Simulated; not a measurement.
# In3Cu: which structure is lowest, part 3 of 3

2 trial structures of In3Cu are relaxed, then compared.

DFT PBE, scalar-relativistic, plane waves, PAW. The steps go on from the part before.

## 4. Candidate B: structure listed in a database for this formula (Pm-3m, No. 221)

It takes space group Pm-3m (No. 221, cubic). Conventional cell: a = 4.483 Å, b = 4.483 Å, c = 4.483 Å, α = 90.00°, β = 90.00°, γ = 90.00°. Around In (site symmetry 4/mmm) lie 8 In at 3.17 Å and 4 Cu at 3.17 Å. Cu (site symmetry m-3m) has 12 In at 3.17 Å as nearest neighbours.

```cif
data_structure
_symmetry_space_group_name_H-M 'P 1'
_symmetry_Int_Tables_number 1
_cell_length_a 4.4828
_cell_length_b 4.4828
_cell_length_c 4.4828
_cell_angle_alpha 90.000
_cell_angle_beta 90.000
_cell_angle_gamma 90.000
_cell_volume 90.08
loop_
_atom_site_label
_atom_site_type_symbol
_atom_site_fract_x
_atom_site_fract_y
_atom_site_fract_z
_atom_site_occupancy
In1 In 0.00000 0.50000 0.50000 1
In2 In 0.50000 0.00000 0.50000 1
In3 In 0.50000 0.50000 0.00000 1
Cu1 Cu 0.00000 0.00000 0.00000 1
```

## 5. Quick check of gap, pressure and forces (candidate B)

input.yaml

```yaml
crystal:
  lattice:
    - [4.482767, 0.0, 0.0]
    - [0.0, 4.482767, 0.0]
    - [0.0, 0.0, 4.482767]
  atoms:
    - { symbol: In, position: [0.0, 0.5, 0.5] }
    - { symbol: In, position: [0.5, 0.0, 0.5] }
    - { symbol: In, position: [0.5, 0.5, 0.0] }
    - { symbol: Cu, position: [0.0, 0.0, 0.0] }
basis:
  ecutwfc: 420
kpoints:
  mp_grid: { grid: [4, 4, 4] }
hamiltonian:
  xc: pbe
scf:
  occupations: { method: gaussian, width: 0.1 }
  lower_state_search: "off"
output:
  forces: true
  stress: true
  eigenvalues: true
```

Started as:

```bash
dft run input.yaml --threads 1 --pin off --max-ram 2560MiB --backend cpu --events-out ev --progress --plain --runs-dir out
```

Output, cut to the lines that bear on the results:

```text
[...]
SCF converged after 7 iterations
Free energy (F): -23418.025139 eV
[...]
E sigma→0 (E₀):  -23418.023395 eV
Entropy (-TS):   -0.003488 eV (-0.872 meV/atom)
Fermi energy:    11.415188 eV
[...]
--- Forces (eV/Å), atoms counted from 1 ---
  atom   1  In     0.00000000    -0.00000000    -0.00000000
  atom   2  In     0.00000000    -0.00000000    -0.00000000
  atom   3  In     0.00000000     0.00000000    -0.00000000
  atom   4  Cu    -0.00000000     0.00000000     0.00000000
[...]
--- Stress (GPa, compression-positive) ---
        1.086306       0.000000       0.000000
        0.000000       1.086306       0.000000
        0.000000       0.000000       1.086306
  P = ⅓ Tr σ = 1.0863 GPa (10.863 kbar)
--- Band table (eV; the first three rows and the last of 10) ---
[...]
```

Run time: 2.4 s. Hardware: 1 thread of Arm Neoverse V1, shared host; peak memory 0.34 GiB.

The probe gives pressure 1.1 GPa, largest force 0.00 eV/Å, gap on this mesh none (metal). By this gap the next run takes a mesh of 10×10×10.

## 6. The relaxation (candidate B)

Changes to input.yaml since step 5:

```diff
@@ -13,3 +13,3 @@
 kpoints:
-  mp_grid: { grid: [4, 4, 4] }
+  mp_grid: { grid: [10, 10, 10] }
 hamiltonian:
@@ -18,3 +18,2 @@
   occupations: { method: gaussian, width: 0.1 }
-  lower_state_search: "off"
 output:
@@ -23 +22,6 @@
   eigenvalues: true
+relax:
+  adjacent_minimum: "off"
+  f_tol: 0.01
+  max_steps: 80
+  cell: { stress_tol: 0.05 }
```

Started as:

```bash
dft run input.yaml --threads 1 --pin off --max-ram 2560MiB --backend cpu --events-out ev --progress --plain --runs-dir out
```

Output, cut to the lines that bear on the results:

```text
Warning: RAYON_NUM_THREADS=1 ignored (pool sized by the plan → 1); use --threads N
[...]
Pseudopotentials: kind: paw
Pseudopotential: In, paw, valence charge 13, recommended cutoff 420 eV (normal), In.paw
Pseudopotential: Cu, paw, valence charge 19, recommended cutoff 420 eV (normal), Cu.paw
Functional definition: PBE
[...]
Crystal: 4 atoms, lattice volume = 90.082 Å³
[...]
  cell:  # Å, volume = 90.9802 Å³
    - [4.4976159283577655, 1.925929944387236e-34, -1.2839532962581572e-34]
    - [1.925929944387236e-34, 4.4976159283577655, 3.209883240645393e-35]
    - [-1.2839532962581572e-34, 3.209883240645393e-35, 4.4976159283577655]
  atoms:
    - { symbol: In, position: [1.622299735147947e-36, 0.5, 0.5] }
    - { symbol: In, position: [0.5, -8.055557305850443e-36, 0.5] }
    - { symbol: In, position: [0.5, 0.5, -1.2866515141153445e-36] }
    - { symbol: Cu, position: [-1.2698691030809118e-35, 8.055557305843928e-36, 1.3985342544743338e-36] }
```

Run time: 48 s. Hardware: 1 thread of Arm Neoverse V1, shared host; peak memory 0.45 GiB.

Step by step:

| step | energy from step 1 (eV/cell) | largest force component (eV/Å) | pressure (GPa) | volume (Å³) |
| --- | --- | --- | --- | --- |
| 1 | 0.0000 | 0.0000 | 0.47 | 90.08 |
| 2 | -0.0009 | 0.0000 | -0.07 | 91.11 |
| 3 | -0.0010 | 0.0000 | 0.00 | 90.98 |
| 4 | -0.0013 | 0.0000 | 0.00 | 90.98 |

Step 1 is the start. Step 4 repeats the geometry before it on a plane-wave basis chosen anew for that cell, so its energy need not be comparable with the rows above.

|  | before | after | change |
| --- | --- | --- | --- |
| a (Å) | 4.483 | 4.498 | +0.3 % |
| b (Å) | 4.483 | 4.498 | +0.3 % |
| c (Å) | 4.483 | 4.498 | +0.3 % |
| volume (Å³/atom) | 22.52 | 22.75 | +1.0 % |
| shortest distance (Å) | 3.170 | 3.180 | +0.3 % |
| space group (0.01 Å) | Pm-3m | Pm-3m | same |

The run keeps the 48 symmetry operations of the start, so it could not have lowered the symmetry.

## 7. Changed: pseudopotentials.kind nc, mixing.algorithm msr1, mixing.beta 0.5

input.yaml

```yaml
crystal:
  lattice:
    - [4.4976159284, 0.0, 0.0]
    - [0.0, 4.4976159284, 0.0]
    - [0.0, 0.0, 4.4976159284]
  atoms:
    - { symbol: In, position: [0.0, 0.5, 0.5] }
    - { symbol: In, position: [0.5, 0.0, 0.5] }
    - { symbol: In, position: [0.5, 0.5, 0.0] }
    - { symbol: Cu, position: [0.0, 0.0, 0.0] }
basis:
  ecutwfc: 420
kpoints:
  mp_grid: { grid: [10, 10, 10] }
hamiltonian:
  xc: pbe
  pseudopotentials: { kind: nc }
scf:
  occupations: { method: gaussian, width: 0.1 }
  mixing: { algorithm: msr1, beta: 0.5 }
output:
  forces: true
  eigenvalues: true
  stress: true
```

Started as:

```bash
dft run input.yaml --threads 1 --pin off --max-ram 2560MiB --backend cpu --events-out ev --progress --plain --runs-dir out
```

Output, cut to the lines that bear on the results:

```text
Warning: basis.ecutwfc = 420 eV is below the records' recommended 1251.723767 eV, and the density's cutoff is lower with it unless basis.ecutrho_ratio is high enough to keep the records' density cutoff: compare with a run at a higher cutoff
Warning: RAYON_NUM_THREADS=1 ignored (pool sized by the plan → 1); use --threads N
[...]
Pseudopotentials: kind: nc
Pseudopotential: In, nc, valence charge 13, recommended cutoff 952.398519 eV (normal), In.nc.paw
Pseudopotential: Cu, nc, valence charge 19, recommended cutoff 1251.723767 eV (normal), Cu.nc.paw
Functional definition: PBE
[...]
E sigma→0 (E₀):  -10327.849454 eV
Entropy (-TS):   -0.007733 eV (-1.933 meV/atom)
Fermi energy:    11.456416 eV
[...]
--- Forces (eV/Å), atoms counted from 1 ---
  atom   1  In     0.00000000    -0.00000000     0.00000000
  atom   2  In     0.00000000    -0.00000000    -0.00000000
  atom   3  In     0.00000000    -0.00000000     0.00000000
  atom   4  Cu     0.00000000     0.00000000     0.00000000
[...]
--- Stress (GPa, compression-positive) ---
       -7.332094      -0.000000       0.000000
       -0.000000      -7.332094       0.000000
        0.000000       0.000000      -7.332094
  P = ⅓ Tr σ = -7.3321 GPa (-73.321 kbar)
--- Band table (eV; the first three rows and the last of 56) ---
[...]
```

Wall time 18 s (1 thread of Arm Neoverse V1, shared host); peak memory 0.32 GiB.

```tsv
run	ending	energy change	pressure (GPa)	gap (eV)	force (eV/Å)	cycles	time
step 6	converged	-	0.0	0.00	0.00	-	48 s
variant	converged	not comparable	-7.3	0.00	0.00	13	18 s
```

A change of potentials puts the total energy on another scale; the pressure goes from 0.0 to -7.3 GPa. The cutoff is far under what these potentials recommend, so these values carry a basis error that can be large.

## 8. What came out

What follows sums up all 3 parts.

Formation energies count from the elements, computed with the same settings in runs not shown here.

```
candidate                                                                start  space group at the end  atoms  volume (Å³/atom)  energy above the lowest (meV/atom)  gap on the mesh (eV)  formation energy (eV/atom)
        A  structure listed in a database for this formula (P6_3/mmc, No. 194)                P6_3/mmc      8             23.71                                 0.0                  0.00                      +0.156
        B     structure listed in a database for this formula (Pm-3m, No. 221)                   Pm-3m      4             22.75                                17.7                  0.00                      +0.174
```

**Reading.** A (P6_3/mmc) is lowest, 18 meV/atom under B. Other structures, not tried here, may lie lower. The lowest formation energy here, +0.16 eV/atom, is positive, so the elements lie lower than the structures tried; another structure of the compound can lie lower.
